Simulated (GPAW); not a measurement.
# TiNbC2 (R-3m) in GPAW: single point with PBEsol

Aim: the single point of TiNbC2 with PBEsol.

All numbers are computed with GPAW 26.7.0; they aren't measurements. Logs are shortened: lines on timing, memory, paths and dates and some standing lists are left out, and cuts for length are marked. The log counts tension as positive stress, the text compression.

## (1) Starting point

It takes space group R-3m (No. 166, trigonal). The conventional cell has a = 3.130 Å, b = 3.130 Å, c = 15.290 Å, α = 90.00°, β = 90.00°, γ = 120.00°. Nb (site symmetry -3m) is surrounded by 6 C at 2.23 Å. Ti (site symmetry -3m) is surrounded by 6 C at 2.19 Å. C (site symmetry 3m) has 3 Ti at 2.19 Å and 3 Nb at 2.23 Å as nearest neighbours.

The cell comes from a database or a generator and needn't be the stable form of this composition.

## (2) Single point, PBEsol

run.py

```python
from ase import Atoms
from ase.dft.bandgap import bandgap
from ase.io import write
from ase.units import GPa
from gpaw import GPAW, PW, setup_paths

setup_paths.insert(0, '.')

atoms = Atoms(['Nb', 'Ti', 'C', 'C'],
              cell=[[1.5652178648, 0.9036789556, 5.0966946444],
                    [-1.5652178648, 0.9036789556, 5.0966946444],
                    [0.0, -1.8073579112, 5.0966946444]],
              scaled_positions=[[0.0, 0.0, 0.0],
                                [0.5, 0.5, 0.5],
                                [0.2475688, 0.2475688, 0.2475688],
                                [0.7524312, 0.7524312, 0.7524312]],
              pbc=True)

calc = GPAW(mode=PW(600),
            xc='PBEsol',
            kpts={'size': (8, 8, 8), 'gamma': True},
            occupations={'name': 'fermi-dirac', 'width': 0.05},
            nbands=32,
            maxiter=120,
            txt='gpaw.txt')
atoms.calc = calc
energy = atoms.get_potential_energy()
forces = atoms.get_forces()
stress = atoms.get_stress()
calc.write('gs.gpw')
write('result.traj', atoms)
print(f'Energy: {energy:.6f} eV')
print('Forces (eV/A):')
print(forces.round(4))
print('Stress (GPa):', (stress / GPa).round(3))
print('Fermi level:', round(calc.get_fermi_level(), 4), 'eV')
print(f'Gap: {bandgap(calc)[0]:.4f} eV, direct: {bandgap(calc, direct=True)[0]:.4f} eV')
```

Potentials or basis: PAW data sets generated in the run's folder for this functional, pw.

Launch:

```sh
> gpaw-setup -f PBEsol C Nb Ti
> OMP_NUM_THREADS=1 python run.py
```

gpaw.txt:

```text
__  _  _
 | _ |_)|_||  |
 |__||  | ||/\| - 26.7.0

Input parameters:
  mode=PW(ecut=600.0),
  kpts=MonkhorstPack(size=(8, 8, 8), gamma=True),
  maxiter=120,
  nbands=32,
  occupations=Occupations(name='fermi-dirac', width=0.05),
  xc=XC(name='PBEsol')

Diagonalizing LCAO Hamiltonian
Converting LCAO to pw mode

       C

       Ti

       C

       Nb

Atoms  # Å, Bohr magnetons
|   | symbol |        x |         y |         z |    initial magnetic moments |
|---|--------|----------|-----------|-----------|-----------------------------|
| 0 |     Nb | 0.000000 |  0.000000 |  0.000000 | ( 0.0000,  0.0000,  0.0000) |
| 1 |     Ti | 0.000000 |  0.000000 |  7.645042 | ( 0.0000,  0.0000,  0.0000) |
| 2 |      C | 0.000000 | -0.000000 |  3.785348 | ( 0.0000,  0.0000,  0.0000) |
| 3 |      C | 0.000000 |  0.000000 | 11.504736 | ( 0.0000,  0.0000,  0.0000) |

Unit cell  # Å
| periodic |         x |         y |        z |  lengths |    angles |
|----------|-----------|-----------|----------|----------|-----------|
|      yes |  1.565218 |  0.903679 | 5.096695 | 5.407665 | 33.649382 |
|      yes | -1.565218 |  0.903679 | 5.096695 | 5.407665 | 33.649382 |
|      yes |  0.000000 | -1.807358 | 5.096695 | 5.407665 | 33.649382 |

Number of symmetries: 12
Symmetry operations  # r_c * U_cc + t_c -> r_c
|    | kind |            matrix            |
|----|------|------------------------------|
|  0 |  E   |  1, 0, 0,  0, 1, 0,  0, 0, 1 |
|  1 |  σ   |  1, 0, 0,  0, 0, 1,  0, 1, 0 |
|  2 |  σ   |  0, 1, 0,  1, 0, 0,  0, 0, 1 |
|  3 |  C3  |  0, 1, 0,  0, 0, 1,  1, 0, 0 |
|  4 |  C3  |  0, 0, 1,  1, 0, 0,  0, 1, 0 |
|  5 |  σ   |  0, 0, 1,  0, 1, 0,  1, 0, 0 |
|  6 |  C2  |  0, 0,-1,  0,-1, 0, -1, 0, 0 |
|  7 |  S6  |  0, 0,-1, -1, 0, 0,  0,-1, 0 |
|  8 |  S6  |  0,-1, 0,  0, 0,-1, -1, 0, 0 |
|  9 |  C2  |  0,-1, 0, -1, 0, 0,  0, 0,-1 |
| 10 |  C2  | -1, 0, 0,  0, 0,-1,  0,-1, 0 |
| 11 |  i   | -1, 0, 0,  0,-1, 0,  0, 0,-1 |

BZ-sampling:
  Number of BZ points: 512
  Number of IBZ points: 65

  Monkhorst-Pack size: [8, 8, 8]
  Monkhorst-Pack shift: [0.0625, 0.0625, 0.0625]

K-points  # in reciprocal-cell coordinates
|     |                                coordinates |     weight |
|-----|--------------------------------------------|------------|
|   0 | (  0.00000000,   0.00000000,   0.00000000) | 0.00195312 |
|   1 | (  0.12500000,   0.00000000,  -0.12500000) | 0.01171875 |
|   2 | (  0.12500000,   0.00000000,   0.00000000) | 0.01171875 |
|   3 | (  0.12500000,   0.12500000,  -0.12500000) | 0.01171875 |
|   4 | (  0.12500000,   0.12500000,   0.00000000) | 0.01171875 |
|   5 | (  0.12500000,   0.12500000,   0.12500000) | 0.00390625 |
|   6 | (  0.25000000,  -0.12500000,  -0.12500000) | 0.01171875 |
|   7 | (  0.25000000,   0.00000000,  -0.25000000) | 0.01171875 |
|   8 | (  0.25000000,   0.00000000,  -0.12500000) | 0.02343750 |
|   9 | (  0.25000000,   0.00000000,   0.00000000) | 0.01171875 |
| ... |                                            |            |
|  64 | (  0.50000000,   0.50000000,   0.50000000) | 0.00195312 |

Plane wave coefficients: 1460
Cutoff: 600.0 eV

Spin-components: 1 (collinear spins)
Bands:           32
Projectors:      22
Spin-degeneracy: 2
Datatype:        complex128

Parallelization:
  kpt:    1
  domain: 1
  band:   1

Density:
  Valence electrons: 33.0
  Components: 1
  Grid points: [32 32 32]
  Charge: 0.0  # |e|

Potential:
  Grid points: [32 32 32]

species:
  Nb:
    name:    Niobium
    Z:       41.0
    valence: 13
    core:    28
    charge:  0.0  # [|e|]
    compensation charges:
      type: gauss
      rc: 0.40  # [Å]
      lmax: 2
    cutoffs:
      filter: 2.35  # [Å]
      core: 1.51  # [Å]
    projectors
    | kind |    occ | energy [eV] | rcut [Å] |
    |------|--------|-------------|----------|
    |   4s |  2.000 |     -58.318 |    1.323 |
    |   5s |  1.000 |      -4.011 |    1.323 |
    |   4p |  6.000 |     -34.497 |    1.323 |
    |   5p |  0.000 |      -1.086 |    1.323 |
    |   4d |  4.000 |      -3.056 |    1.244 |
    |    d |        |      24.155 |    1.244 |

    Using partial waves for Nb as LCAO basis

  Ti:
    name:    Titanium
    Z:       22.0
    valence: 12
    core:    10
    charge:  0.0  # [|e|]
    compensation charges:
      type: gauss
      rc: 0.38  # [Å]
      lmax: 2
    cutoffs:
      filter: 2.23  # [Å]
      core: 1.02  # [Å]
    projectors
    | kind |    occ | energy [eV] | rcut [Å] |
    |------|--------|-------------|----------|
    |   3s |  2.000 |     -62.441 |    1.270 |
    |   4s |  2.000 |      -4.477 |    1.270 |
    |   3p |  6.000 |     -38.776 |    1.058 |
    |   4p |  0.000 |      -1.449 |    1.058 |
    |   3d |  2.000 |      -4.275 |    1.058 |
    |    d |        |      22.937 |    1.058 |

    Using partial waves for Ti as LCAO basis

  C:
    name:    Carbon
    Z:       6.0
    valence: 4
    core:    2
    charge:  0.0  # [|e|]
    compensation charges:
      type: gauss
      rc: 0.20  # [Å]
      lmax: 2
    cutoffs:
      filter: 1.14  # [Å]
      core: 1.14  # [Å]
    projectors
    | kind |    occ | energy [eV] | rcut [Å] |
    |------|--------|-------------|----------|
    |   2s |  2.000 |     -13.648 |    0.635 |
    |   2p |  2.000 |      -5.232 |    0.635 |
    |    s |        |      13.563 |    0.635 |
    |    p |        |      21.979 |    0.635 |
    |    d |        |       0.000 |    0.635 |

    Using partial waves for C as LCAO basis

Reference energy: -129092.283576  # eV

eigensolver:
  PPCG
  Converge bands: occupied
  niter=2

density mixing:
  MSR1-Mixer
  Pratt-step length: 0.05
  Maximum mixing coefficient: 0.75
  Old densities: 10
  SVD Regularization: 0.005
  Good broyden scale: 1.0
  Trust region scale: 1.0
  Backstep threshold: 4.0
  History deletion threshold: 6.0
  Fourier metric: weight=20.0, sigma=0.015

occupation numbers:
  Fermi-Dirac:
    width: 0.0500  # eV

poisson solver:
  ecut: 4800.0  # eV

xc functional:
  name: PBEsol with 2 nearest neighbor stencil

convergence criteria:
- Maximum [total energy] change in last 3 cyles: 0.0005 eV / valence electron
- Maximum integral of absolute [dens]ity change: 0.0001 electrons / valence electron
- Maximum integral of absolute [eigenst]ate change: 4e-08 eV^2 / valence electron
maximum number of iterations: 120

SCF iterations
|iter     | |      energy | eigst |  dens |
|---------|-|-------------|-------|-------|
|iter:   1| |  -47.249002 | +0.02 |       |
|iter:   2| |  -45.106289 | -1.87 | -0.77 |
|iter:   3| |  -40.789392 | -0.77 | -0.84 |
|iter:   4| |  -40.708274 | -2.45 | -1.56 |
|iter:   5| |  -40.769365 | -2.68 | -1.82 |
|iter:   6| |  -40.710461 | -3.43 | -1.84 |
|iter:   7| |  -40.708341 | -4.22 | -2.57 |
|iter:   8| |  -40.708405c| -5.32 | -3.00 |
|iter:   9| |  -40.708395c| -6.45 | -3.59 |
|iter:  10| |  -40.708395c| -7.53c| -4.14c|

Converged in 10 steps
Energy contributions relative to reference atoms: (reference = -129092.283576)

Energy contributions:
  Kinetic:          17.443516
  Coulomb:         -25.545773
  Zero:             -0.026051
  External:          0.000000
  Xc:              -32.574319
  Entropy:          -0.011537
  Spinorbit:         0.000000
  ----------------------------
  Free energy:     -40.714163
  Extrapolated:    -40.708395

dipole moment: (0.000000, -0.000000, -56.144406)  # |e|*Ang

Fermi level: 11.637
Eigenvalues  # (at kpt = [0.000, 0.000, 0.000])
| band index |      eig [eV] | occ [0-2] |
|------------|---------------|-----------|
|          0 |       -45.232 |     2.000 |
|        ... |               |           |
|          8 |        -1.328 |     2.000 |
|          9 |         2.237 |     2.000 |
|         10 |         4.789 |     2.000 |
|         11 |         7.464 |     2.000 |
|         12 |         7.464 |     2.000 |
|         13 |        11.154 |     2.000 |
|         14 |        11.154 |     2.000 |
|         15 |        11.223 |     1.999 |
|         16 |        12.206 |     0.000 |
|         17 |        12.206 |     0.000 |
|         18 |        12.230 |     0.000 |
|         19 |        12.558 |     0.000 |
|         20 |        12.558 |     0.000 |
|         21 |        13.975 |     0.000 |
|         22 |        13.975 |     0.000 |
|         23 |        15.228 |     0.000 |
|        ... |               |           |
|         31 |        27.286 |     0.000 |

No gap
No difference between direct/indirect transitions

Forces  # eV/Ang
|        x |        y |        z |
|----------|----------|----------|
|  0.00000 | -0.00000 |  0.00000 |  # Nb   0
|  0.00000 |  0.00000 | -0.00000 |  # Ti   1
|  0.00000 |  0.00000 |  0.28963 |  # C    2
| -0.00000 | -0.00000 | -0.28963 |  # C    3

Stress tensor  # eV/Ang^3
|        x |         y |         z |
|----------|-----------|-----------|
| 0.060679 |  0.000000 |  0.000000 |
| 0.000000 |  0.060679 | -0.000000 |
| 0.000000 | -0.000000 |  0.057080 |

# Writing to gs.gpw (mode='')
```

Run time: 1.8 min. Hardware: 1 thread of Arm Neoverse V2, shared host; peak memory 0.29 GiB.

What came out:

- Free energy: -40.7142 eV
- Pressure: -9.5 GPa
- Largest force: 0.290 eV/Å
- Band gap on the k mesh: none (metal or under the smearing width)

Forces on the atoms (eV/Å):
```
Nb   0.000  0.000  0.000
Ti   0.000  0.000  0.000
C    0.000  0.000  0.290
C    0.000  0.000 -0.290
```

Caveat: the cutoff is short for stress and forces, so pressures can be off by a GPa or more; the program warned that so skewed a cell can give wrong results.
